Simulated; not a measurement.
# HfO2: response to strain

Aim: deform HfO2 (equal xx and yy strain of -3 %) and compute stress, forces and field gradients with LAPW, PAW and all-electron datasets made for the crystal.

Program: an electronic-structure code. Level of theory: DFT LDA, scalar-relativistic. These are calculated values, not measurements.

### Step 1. The structure to begin with

The structure is cubic, space group Fm-3m (No. 225). The conventional cell has a = 5.115 Å, b = 5.115 Å, c = 5.115 Å, α = 90.00°, β = 90.00°, γ = 90.00°. Around Hf (site symmetry m-3m) lie 8 O at 2.21 Å. O (site symmetry -43m) has 4 Hf at 2.21 Å as nearest neighbours.

Coordinates:

```
Hf O
1.0
     0.00000    2.55750    2.55750
     2.55750    0.00000    2.55750
     2.55750    2.55750    0.00000
Hf O
1 2
Direct
  0.00000 0.00000 0.00000
  0.25000 0.25000 0.25000
  0.75000 0.75000 0.75000
```

Atoms are numbered in the order of the input: Hf1, O2, O3.

### Step 2. After the deformation

Space group Fm-3m before, I4/mmm after.

### Step 3. Full-potential LAPW

input.yaml

```yaml
crystal:
  lattice:
    - [0.0, 2.480775, 2.5575]
    - [2.480775, 0.0, 2.5575]
    - [2.480775, 2.480775, 0.0]
  atoms:
    - { symbol: Hf, position: [0.0, 0.0, 0.0] }
    - { symbol: O, position: [0.25, 0.25, 0.25] }
    - { symbol: O, position: [0.75, 0.75, 0.75] }
kpoints:
  mp_grid: { grid: [9, 9, 9] }
  band_path:
    path:
      - [0.0, 0.0, 0.0]
      - [0.0, 0.5, 0.5]
      - [0.25, 0.75, 0.5]
      - [0.0, 0.5, 0.0]
      - [0.0, 0.0, 0.0]
      - [0.5, 0.5, 0.0]
      - [0.3676125, 0.6323875, 0.0]
      - [-0.3676125, 0.3676125, 0.0]
      - [0.0, 0.0, 0.0]
    npoints: 5
scf:
  occupations: { method: fermi_dirac, width: 0.01 }
hamiltonian:
  xc: lda
  pseudopotentials: { kind: all_electron, lapw: { basis_error: 0.001 } }
output:
  forces: true
  stress: true
  eigenvalues: true
```

The run is started by

```bash
dft run input.yaml --threads 1 --pin off --max-ram 6144MiB --backend cpu --events-out ev --progress --plain --runs-dir out
```

Log (excerpt; [...] marks lines left out):

```text
LAPW: plane waves up to 10.097 Å⁻¹, error target 1.0e-3 eV per atom; small_component_spin mean_spin; O in spheres of 0.930 Å, 8 of its electrons in bands, Dirac shells []; Hf in spheres of 1.240 Å, 44 of its electrons in bands, Dirac shells []
[...]
Pseudopotentials: kind: all_electron
Pseudopotential: Hf, LAPW, valence charge 44, Koelling and Harmon's equation, gaussian nucleus
Pseudopotential: O, LAPW, valence charge 8, Koelling and Harmon's equation, gaussian nucleus
Functional definition: SPW92
[...]
Crystal: 3 atoms, lattice volume = 31.479 Å³
Basis set: ecut = 388.4609731692807 eV, 533 PW (Γ), exchange–correlation at level 2
Bands: 36, of which v1, the nominal top of the filled ones, is band 30 counted from 1 (29 counted from 0)
Symmetry: 16 space group operations
Space group: I4/mmm (ITA 139), of the structure as read, at distance tolerance 3.2e-5 Å
k-points: 75 of 729
[...]
SCF iter   1: F=—  HF=-414088.139430 eV  |F-HF|=—  |Δ(HF+E_count)|=         —  Δρ=1.45e-1  dr2=7.33e0  ethr=1.22e-2  ⟨swp⟩=2.0  Hψ=16807  notcnv=0
[...]
the basis was enlarged: its passes take 183.4 KiB over the memory plan, 1 of 1 planned eigensolver slots
[...]
SCF iter   9: F=-414084.004171 eV  HF=-414084.004171 eV  |F-HF|=5.53e-9  |Δ(HF+E_count)|=   7.09e-7  Δρ=3.20e-6  dr2=4.18e-9  ethr=1.55e-9  ⟨swp⟩=2.0  Hψ=8175  notcnv=0
[...]
NSCF: frozen V_eff on 41 k-points
SCF converged after 9 iterations
Free energy (F): -414084.004171 eV
[...]
E sigma→0 (E₀):  -414084.004171 eV
Fermi energy:    18.445464 eV
[...]
--- Forces (eV/Å), atoms counted from 1 ---
  atom   1  Hf    -0.00000000    -0.00000000     0.00000000
  atom   2  O      0.00000000    -0.00000000    -0.00000000
  atom   3  O     -0.00000000    -0.00000000     0.00000000
[...]
--- Stress (GPa, compression-positive) ---
        3.251547       0.000000      -0.000000
        0.000000       3.251547      -0.000000
       -0.000000      -0.000000     -11.510372
  P = ⅓ Tr σ = -1.6691 GPa (-16.691 kbar)
--- Band table (eV; the first three rows and the last of 75) ---
[...]
```

It took 34 s on 1 thread of Arm Neoverse V2, shared host; peak memory 0.53 GiB.

This run gives: pressure -1.67 GPa; gap 3.40 eV, indirect from X to Γ.

### Step 4. PAW on the default files

input.yaml

```yaml
crystal:
  lattice:
    - [0.0, 2.480775, 2.5575]
    - [2.480775, 0.0, 2.5575]
    - [2.480775, 2.480775, 0.0]
  atoms:
    - { symbol: Hf, position: [0.0, 0.0, 0.0] }
    - { symbol: O, position: [0.25, 0.25, 0.25] }
    - { symbol: O, position: [0.75, 0.75, 0.75] }
kpoints:
  mp_grid: { grid: [9, 9, 9] }
scf:
  occupations: { method: fermi_dirac, width: 0.01 }
hamiltonian:
  xc: lda
  pseudopotentials: { kind: paw }
output:
  forces: true
  stress: true
  eigenvalues: true
  efg: { contact_densities: true }
```

The run is started by

```bash
dft run input.yaml --threads 1 --pin off --max-ram 6144MiB --backend cpu --events-out ev --progress --plain --runs-dir out
```

Log (excerpt; [...] marks lines left out):

```text
Hf: output.efg is read without spin–orbit coupling, which moves field gradients at and beside such atoms by some per cent and up to a factor of two; PAW files take it under magnetization.noncollinear and magnetization.spin_orbit
[...]
Pseudopotentials: kind: paw
Pseudopotential: Hf, paw, valence charge 26, recommended cutoff 420 eV (normal)
Pseudopotential: O, paw, valence charge 6, recommended cutoff 420 eV (normal)
Functional definition: SPW92
[...]
Crystal: 3 atoms, lattice volume = 31.479 Å³
Basis set: ecut = 420 eV, 617 PW (Γ)
Bands: 23, of which v1, the nominal top of the filled ones, is band 19 counted from 1 (18 counted from 0)
Symmetry: 16 space group operations
Space group: I4/mmm (ITA 139), of the structure as read, at distance tolerance 3.2e-5 Å
k-points: 75 of 729
[...]
  atom   2  O     -0.00000000     0.00000000    -0.00000000
  atom   3  O      0.00000000     0.00000000     0.00000000
[...]
--- Stress (GPa, compression-positive) ---
        3.090389       0.000000      -0.000000
        0.000000       3.090389      -0.000000
       -0.000000      -0.000000     -11.653854
  P = ⅓ Tr σ = -1.8244 GPa (-18.244 kbar)
--- PAW observables at the nuclei: V_zz in 10²¹ V/m², potentials from the cell's mean, atoms counted from 1 ---
  atom   1  Hf V_zz =    -3.822433   η = 0.0000   by run symmetry: allowed
            electrostatic potential = -14181.767048 V   contact ρ = 7500161.509878 e/Å³
  atom   2  O  V_zz =    +1.060517   η = 0.0000   by run symmetry: allowed
            electrostatic potential = -632.103428 V   contact ρ = 2123.947345 e/Å³
  atom   3  O  V_zz =    +1.060517   η = 0.0000   by run symmetry: allowed
            electrostatic potential = -632.103428 V   contact ρ = 2123.947345 e/Å³
--- Band table (eV; the first three rows and the last of 75) ---
[... band rows left out ...]
[...]
```

Wall time 3.6 s (1 thread of Arm Neoverse V2, shared host); peak memory 0.39 GiB.

In short: pressure -1.82 GPa; gap on the k mesh 3.46 eV (an odd mesh misses the zone boundary); Vzz Hf1 -3.82 (η = 0.00), O2 1.06 (η = 0.00) (10²¹ V/m²).

### Step 5. Datasets made for this crystal

Edit input.yaml of step 4 so:

```diff
@@ -15,3 +15,3 @@
   xc: lda
-  pseudopotentials: { kind: paw }
+  pseudopotentials: { kind: all_electron, datasets: crystal }
 output:
```

The run is started by

```bash
dft run input.yaml --threads 1 --pin off --max-ram 6144MiB --backend cpu --events-out ev --progress --plain --runs-dir out
```

Log (excerpt; [...] marks lines left out):

```text
[...]
Hf: output.efg is read without spin–orbit coupling, which moves field gradients at and beside such atoms by some per cent and up to a factor of two; PAW files take it under magnetization.noncollinear and magnetization.spin_orbit
[...]
Pseudopotentials: kind: all_electron
Pseudopotential: Hf, paw, valence charge 26, recommended cutoff 460 eV (normal), Koelling and Harmon's equation, gaussian nucleus
Pseudopotential: O, paw, valence charge 6, recommended cutoff 460 eV (normal), Koelling and Harmon's equation, gaussian nucleus
Functional definition: SPW92
[...]
Crystal: 3 atoms, lattice volume = 31.479 Å³
Basis set: ecut = 460 eV, 717 PW (Γ)
Bands: 23, of which v1, the nominal top of the filled ones, is band 19 counted from 1 (18 counted from 0)
Symmetry: 16 space group operations
Space group: I4/mmm (ITA 139), of the structure as read, at distance tolerance 3.2e-5 Å
[...]
        3.251444       0.000000      -0.000000
        0.000000       3.251444      -0.000000
       -0.000000      -0.000000     -11.510235
  P = ⅓ Tr σ = -1.6691 GPa (-16.691 kbar)
--- PAW observables at the nuclei: V_zz in 10²¹ V/m², potentials from the cell's mean, atoms counted from 1 ---
  atom   1  Hf V_zz =    -3.796098   η = 0.0000   by run symmetry: allowed
            electrostatic potential = -14175.762637 V   contact ρ = 7496508.789091 e/Å³
  atom   2  O  V_zz =    +1.041692   η = 0.0000   by run symmetry: allowed
            electrostatic potential = -630.060402 V   contact ρ = 2124.467626 e/Å³
  atom   3  O  V_zz =    +1.041692   η = 0.0000   by run symmetry: allowed
            electrostatic potential = -630.060402 V   contact ρ = 2124.467626 e/Å³
--- Band table (eV; the first three rows and the last of 75) ---
  k-point 0: bands = ["-44.1710", "-12.7513", "-12.7513", "-12.7358", "-2.1204", "1.0205", "5.8710", "5.8710", "5.8732", "5.9461", "5.9471", "5.9471", "6.1909", "10.9568", "10.9568", "10.9934", "15.7359", "16.1436", "16.1436", "20.1629"]
[...]
```

Run time: 14 s. Hardware: 1 thread of Arm Neoverse V2, shared host; peak memory 0.64 GiB.

Read from it: pressure -1.67 GPa; gap on the k mesh 3.46 eV (an odd mesh misses the zone boundary); Vzz Hf1 -3.80 (η = 0.00), O2 1.04 (η = 0.00) (10²¹ V/m²).

### Step 6. Side by side

Stress (GPa, compression positive):

```
          method    xx    yy      zz    yz    xz    xy
            LAPW  3.25  3.25  -11.51  0.00  0.00  0.00
             PAW  3.09  3.09  -11.65  0.00  0.00  0.00
crystal datasets  3.25  3.25  -11.51  0.00  0.00  0.00
```

| method | pressure (GPa) | gap on the k mesh (eV) | Vzz Hf1 (10²¹ V/m²) | Vzz O2 (10²¹ V/m²) | SCF cycles, all passes |
| --- | --- | --- | --- | --- | --- |
| LAPW | -1.67 | 3.46 | – | – | 9 |
| PAW | -1.82 | 3.46 | -3.82 | 1.06 | 7 |
| crystal datasets | -1.67 | 3.46 | -3.80 | 1.04 | 10 |

### Step 7. Outcome

| quantity | value |
| --- | --- |
| pressure | LAPW -1.67, PAW -1.82, crystal datasets -1.67 GPa |
| largest shear or deviatoric stress (LAPW) | 9.84 GPa |

The largest part of the stress beyond the pressure is 9.84 GPa in size, in the zz component; the atoms are carried along and not relaxed. No run of the undeformed cell stands beside it, so the pressure holds what the given cell had before the change. PAW: stress within 0.16 GPa of LAPW. Crystal datasets: stress within 0.01 GPa of LAPW. Spin-orbit coupling is left out, though the cell holds Hf; in elements this heavy it can shift bands and gaps by tenths of an eV.

The gaps are Kohn-Sham values of a semilocal functional, not quasiparticle or optical gaps. Such gaps usually fall short of the measured ones.
